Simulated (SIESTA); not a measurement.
# BiO2: equation of state with LDA

BiO2:

```xyz
3
Lattice="0.0000 2.7557 2.7557 2.7557 0.0000 2.7557 2.7557 2.7557 0.0000" Properties=species:S:1:pos:R:3 pbc="T T T"
Bi    0.0000    0.0000    0.0000
O     1.3778    1.3778    1.3778
O     4.1335    4.1335    4.1335
```

The cell comes from a database or a generator and needn't be the stable form of this composition.

```
Program             : SIESTA 5.4.2
Task                : equation of state
Functional          : LDA
Potentials or basis : PseudoDojo 0.4 standard (LDA files)
Basis               : DZP (energy shift 0.003 Ry; two zetas on semicore shells)
Grid cutoff         : 800 Ry
Energy shift        : 0.003 Ry
k mesh              : 8 × 8 × 8
Occupations         : fermi-dirac, width 0.05 eV
Spin                : no spin polarisation
```

```
Equilibrium volume                      : 13.51 Å³/atom
Bulk modulus                            : 160 GPa
Pressure derivative of the bulk modulus : 4.9
```

Energy against volume, from the lowest point:
```
volume (Å³/atom)  energy (meV/atom)
          13.114               5.52
          13.393               0.00
          13.672               0.50
          13.951               6.44
          14.230              17.05
          14.509              31.86
          14.788              50.42
```

All runs of the series together: 4.2 min on 1 thread of Intel(R) Xeon(R) 6975P-C (Granite Rapids), with other jobs on the host.

Caveat: the basis of atomic orbitals isn't converged, which shifts pressures, moduli and gaps.
